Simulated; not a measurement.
**Ionisation of Re: one atom, several choices of functional**

Aim: the ionisation energy of Re ([Xe] 4f14 5d5 6s2) to Re⁺ ([Xe] 4f14 5d5 6s1) for each choice of functional, and which comes nearest the tabulated value.

Program: a radial shooting solver on a logarithmic mesh, Libxc functionals. Level of theory: Dirac Kohn-Sham, spin-unpolarised, spherical densities, finite nucleus; open shells fill j = l - 1/2 first. These are calculated values, not measurements, unless marked.

**1. The system**

```
element       : rhenium (Z = 75)
charge        : 0
electrons     : 75
configuration : [Xe] 4f14 5d5 6s2
ion           : Re⁺, [Xe] 4f14 5d5 6s1
choices       : B86b exchange with PBE correlation; BP86; LDA (Slater exchange, VWN5 correlation); XLYP; exchange-only B88; PBEsol; LDA (Slater exchange, Perdew-Wang correlation); revPBE; SOGGA; LDA (Slater exchange, Perdew-Zunger correlation); PBE
```

**2. B86b exchange with PBE correlation: Re**

Settings of this run:

```text
Z 75
configuration [Xe] 4f14 5d5 6s2
relativity Dirac
functional b86_mgc,pbe
spin unpolarised
j_filling energy
nucleus finite rms 5.3698 fm
c 137.035999084
```

**3. B86b exchange with PBE correlation: Re⁺**

Changes since step 2:

```diff
@@ -1,3 +1,3 @@
 Z 75
-configuration [Xe] 4f14 5d5 6s2
+configuration [Xe] 4f14 5d5 6s1
 relativity Dirac
```

**4. BP86: Re**

Settings of this run:

```text
Z 75
configuration [Xe] 4f14 5d5 6s2
relativity Dirac
functional b88,p86
spin unpolarised
j_filling energy
nucleus finite rms 5.3698 fm
c 137.035999084
```

**5. BP86: Re⁺**

Changes since step 4:

```diff
@@ -1,3 +1,3 @@
 Z 75
-configuration [Xe] 4f14 5d5 6s2
+configuration [Xe] 4f14 5d5 6s1
 relativity Dirac
```

**6. LDA (Slater exchange, VWN5 correlation): Re**

Settings of this run:

```text
Z 75
configuration [Xe] 4f14 5d5 6s2
relativity Dirac
functional lda,vwn5
spin unpolarised
j_filling energy
nucleus finite rms 5.3698 fm
c 137.035999084
```

**7. LDA (Slater exchange, VWN5 correlation): Re⁺**

Changes since step 6:

```diff
@@ -1,3 +1,3 @@
 Z 75
-configuration [Xe] 4f14 5d5 6s2
+configuration [Xe] 4f14 5d5 6s1
 relativity Dirac
```

**8. XLYP: Re**

Settings of this run:

```text
Z 75
configuration [Xe] 4f14 5d5 6s2
relativity Dirac
functional xlyp
spin unpolarised
j_filling energy
nucleus finite rms 5.3698 fm
c 137.035999084
```

**9. XLYP: Re⁺**

Changes since step 8:

```diff
@@ -1,3 +1,3 @@
 Z 75
-configuration [Xe] 4f14 5d5 6s2
+configuration [Xe] 4f14 5d5 6s1
 relativity Dirac
```

**10. exchange-only B88: Re**

Settings of this run:

```text
Z 75
configuration [Xe] 4f14 5d5 6s2
relativity Dirac
functional b88,
spin unpolarised
j_filling energy
nucleus finite rms 5.3698 fm
c 137.035999084
```

**11. exchange-only B88: Re⁺**

Changes since step 10:

```diff
@@ -1,3 +1,3 @@
 Z 75
-configuration [Xe] 4f14 5d5 6s2
+configuration [Xe] 4f14 5d5 6s1
 relativity Dirac
```

**12. PBEsol: Re**

Settings of this run:

```text
Z 75
configuration [Xe] 4f14 5d5 6s2
relativity Dirac
functional pbe_sol,pbe_sol
spin unpolarised
j_filling energy
nucleus finite rms 5.3698 fm
c 137.035999084
```

**13. PBEsol: Re⁺**

Changes since step 12:

```diff
@@ -1,3 +1,3 @@
 Z 75
-configuration [Xe] 4f14 5d5 6s2
+configuration [Xe] 4f14 5d5 6s1
 relativity Dirac
```

**14. LDA (Slater exchange, Perdew-Wang correlation): Re**

Settings of this run:

```text
Z 75
configuration [Xe] 4f14 5d5 6s2
relativity Dirac
functional lda,pw
spin unpolarised
j_filling energy
nucleus finite rms 5.3698 fm
c 137.035999084
```

**15. LDA (Slater exchange, Perdew-Wang correlation): Re⁺**

Changes since step 14:

```diff
@@ -1,3 +1,3 @@
 Z 75
-configuration [Xe] 4f14 5d5 6s2
+configuration [Xe] 4f14 5d5 6s1
 relativity Dirac
```

**16. revPBE: Re**

Settings of this run:

```text
Z 75
configuration [Xe] 4f14 5d5 6s2
relativity Dirac
functional pbe_r,pbe
spin unpolarised
j_filling energy
nucleus finite rms 5.3698 fm
c 137.035999084
```

**17. revPBE: Re⁺**

Changes since step 16:

```diff
@@ -1,3 +1,3 @@
 Z 75
-configuration [Xe] 4f14 5d5 6s2
+configuration [Xe] 4f14 5d5 6s1
 relativity Dirac
```

**18. SOGGA: Re**

Settings of this run:

```text
Z 75
configuration [Xe] 4f14 5d5 6s2
relativity Dirac
functional sogga,pbe
spin unpolarised
j_filling energy
nucleus finite rms 5.3698 fm
c 137.035999084
```

**19. SOGGA: Re⁺**

Changes since step 18:

```diff
@@ -1,3 +1,3 @@
 Z 75
-configuration [Xe] 4f14 5d5 6s2
+configuration [Xe] 4f14 5d5 6s1
 relativity Dirac
```

**20. LDA (Slater exchange, Perdew-Zunger correlation): Re**

Settings of this run:

```text
Z 75
configuration [Xe] 4f14 5d5 6s2
relativity Dirac
functional lda,pz
spin unpolarised
j_filling energy
nucleus finite rms 5.3698 fm
c 137.035999084
```

**21. LDA (Slater exchange, Perdew-Zunger correlation): Re⁺**

Changes since step 20:

```diff
@@ -1,3 +1,3 @@
 Z 75
-configuration [Xe] 4f14 5d5 6s2
+configuration [Xe] 4f14 5d5 6s1
 relativity Dirac
```

**22. PBE: Re**

Settings of this run:

```text
Z 75
configuration [Xe] 4f14 5d5 6s2
relativity Dirac
functional pbe,pbe
spin unpolarised
j_filling energy
nucleus finite rms 5.3698 fm
c 137.035999084
```

**23. PBE: Re⁺**

Changes since step 22:

```diff
@@ -1,3 +1,3 @@
 Z 75
-configuration [Xe] 4f14 5d5 6s2
+configuration [Xe] 4f14 5d5 6s1
 relativity Dirac
```

What does the calculation give? Wanted: for each run, functional; E(Re); Δ-SCF; −ε(HOMO); <r> HOMO; error.

As calculated:

```tsv
functional	E(Re) (hartree)	Δ-SCF (eV)	−ε(HOMO) (eV)	<r> HOMO (bohr)	error (eV)
B86b exchange with PBE correlation	-16716.2803	9.183	4.824	1.990	+1.35
BP86	-16717.0698	9.339	4.945	1.990	+1.51
LDA (Slater exchange, VWN5 correlation)	-16705.4000	9.416	5.011	1.987	+1.58
XLYP	-16716.9580	9.121	4.686	1.997	+1.29
exchange-only B88	-16711.9531	8.435	3.931	2.016	+0.60
PBEsol	-16710.1601	9.200	4.839	1.988	+1.37
LDA (Slater exchange, Perdew-Wang correlation)	-16705.3686	9.416	5.009	1.987	+1.58
revPBE	-16715.3745	9.073	4.756	1.989	+1.24
SOGGA	-16709.5760	9.087	4.745	1.988	+1.25
LDA (Slater exchange, Perdew-Zunger correlation)	-16705.3752	9.424	5.011	1.988	+1.59
PBE	-16715.0202	9.157	4.808	1.990	+1.32
```

The NIST Atomic Spectra Database lists 7.834 eV (measured). Nearest is exchange-only B88 (+0.60 eV off), farthest LDA (Slater exchange, Perdew-Zunger correlation) (+1.59 eV). The ionisation energies span 0.99 eV, the total energies of Re 318 eV: most of the change in the total cancels in the difference. Spin polarisation and multiplet splitting are left out, so open shells lie too high by an amount that depends on their filling.

**Sources of the measured values.**

From NIST Atomic Spectra Database: ionisation energy of Re 7.83352 eV.

Cost: 22 timed runs behind this needed 0.22 to 0.24 s of wall time each (median 0.23 s), on one thread (processor not recorded).
